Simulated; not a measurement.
# SbH₂+ (triplet): trial inputs and their diagnosis at a displaced geometry (v2)

2 inputs are run for SbH₂+ (triplet) as typed; the log has to tell whether the result can be used and what must change.

The runs use an electronic-structure code, Gaussian basis; the settings change from run to run.

16 further runs of the same task are left out: 6 that didn't finish, 10 set aside as unsound or not needed.

### 1 The geometry

The geometry is a PBE0/def2-TZVP stationary point (not a proven minimum) with its atoms shifted at random (size 0.100 Å). No spin-orbit coupling is included. Elements past krypton take def2 core potentials.

3 atoms, charge 1, spin multiplicity 3.

Atoms are counted from 1 here; the program's logs count them from 0.

Bond lengths: Sb1–H2 1.693 Å, Sb1–H3 1.684 Å. Angles: H2–Sb1–H3 120.4°.

### 2 Input 1

in.yaml reads:

```yaml
crystal:
  periodic: [false, false, false]
  atoms:
    - {symbol: Sb, position_ang: [0.002061, -0.013510, -0.000122]}
    - {symbol: H, position_ang: [-0.162813, 0.832242, -1.457331]}
    - {symbol: H, position_ang: [-0.086192, 0.799819, 1.472094]}
basis:
  gaussian: {orbitals: def2-SVP}
total_charge: 1
magnetization: {spin_polarized: false, initial_magnetization: 2}
correlation: {method: sc_nevpt2, electrons: valence, active_space: {window: {electrons: 4, orbitals: 4}, states: [{multiplicity: 3, irrep: E1u, weights: [1]}]}}
```

On the command line:

```sh
$ dft run in.yaml --threads 1 --pin off --events-out ev --progress --plain --max-ram 2393MiB
```

The log of the run:

```text
Functional definition: HF
  name "HF"
  cite "Fock, Z. Phys. 61, 126 (1930) doi:10.1007/BF01340294"
  parent pbe
  exchange = exact_x
  correlation = 0
the irreps are read with x along [0.024, 0.004, 1.000], y along [0.151, -0.989, 0.000] and z along [0.988, 0.151, -0.024] of the geometry given
760 factors; integrals over basis functions are off by at most 1.7e-7 eV
mean field evaluation 1: about -6532.1394 eV, gradient 6.7e0 eV
mean field evaluation 2: about -6532.1641 eV, gradient 6.7e0 eV
mean field evaluation 4: about -6532.5559 eV, gradient 4.7e-1 eV
mean field evaluation 8: about -6532.5602 eV, gradient 3.9e-2 eV
mean field evaluation 16: about -6532.5602 eV, gradient 1.3e-6 eV
mean field -6532.56022513 eV, -240.0671603451 hartree, gradient 1.3e-6 eV, S^2 2.000000; 0 other end points of the search recorded, 0 dependent functions left out
reference -6532.56022513 eV, -240.0671603451 hartree; 13, 11 occupied and 23, 25 virtual orbitals, 760 factors
Error: the irrep E1u is not accepted for these orbitals, which take A', A'', or 1 to 2
```

Wall time 0.36 s (1 thread of Intel Xeon 6975P-C, shared host).

Diagnosis: The run stopped with an error. The symmetry label isn't in the molecule's group. Cure: name an irrep that the log lists.

### 3 Input 2

in.yaml reads:

```yaml
crystal:
  periodic: [false, false, false]
  atoms:
    - {symbol: Sb, position_ang: [0.002061, -0.013510, -0.000122]}
    - {symbol: H, position_ang: [-0.162813, 0.832242, -1.457331]}
    - {symbol: H, position_ang: [-0.086192, 0.799819, 1.472094]}
basis:
  gaussian: {orbitals: def2-SVP}
total_charge: 1
magnetization: {spin_polarized: false, initial_magnetization: 2}
correlation: {active_space: {window: {electrons: 4, orbitals: 4}, states: [{multiplicity: 3, weights: [1, 1, 1, 1, 1, 1, 1, 1, 1, 1, 1, 1, 1, 1, 1, 1, 1, 1, 1, 1, 1, 1, 1, 1, 1, 1, 1, 1, 1, 1]}]}}
accuracy: high
```

The command is unchanged.

The log of the run:

```text
Functional definition: HF
  name "HF"
  cite "Fock, Z. Phys. 61, 126 (1930) doi:10.1007/BF01340294"
  parent pbe
  exchange = exact_x
  correlation = 0
822 factors; integrals over basis functions are off by at most 2.8e-9 eV
mean field evaluation 1: about -6532.1377 eV, gradient 6.7e0 eV
mean field evaluation 2: about -6532.1635 eV, gradient 6.7e0 eV
mean field evaluation 4: about -6532.5558 eV, gradient 4.7e-1 eV
mean field evaluation 8: about -6532.5602 eV, gradient 4.0e-2 eV
mean field evaluation 16: about -6532.5602 eV, gradient 2.6e-8 eV
mean field -6532.56022513 eV, -240.0671603450 hartree, gradient 2.6e-8 eV, S^2 2.000000; 0 other end points of the search recorded, 0 dependent functions left out
reference -6532.56022513 eV, -240.0671603450 hartree; 13, 11 occupied and 23, 25 virtual orbitals, 822 factors
Error: 30 states are sought, and the space of determinants holds 15 states of this symmetry and spin
```

Wall time 0.42 s (1 thread of Intel Xeon 6975P-C, shared host).

**Diagnosis.** The run stopped with an error. The list of states asked for (weights, spin or count) can't be met. Fix: mend what the message names.

### 4 How the runs ended

| input | level | ended | cause | time |
| --- | --- | --- | --- | --- |
| 1 | NEVPT2(4,4)/def2-SVP | stopped by an error | the symmetry label isn't in the molecule's group | 0.36 s |
| 2 | CASSCF(4,4)/def2-SVP | stopped by an error | the list of states asked for (weights, spin or count) can't be met | 0.42 s |

2 stopped by an error.
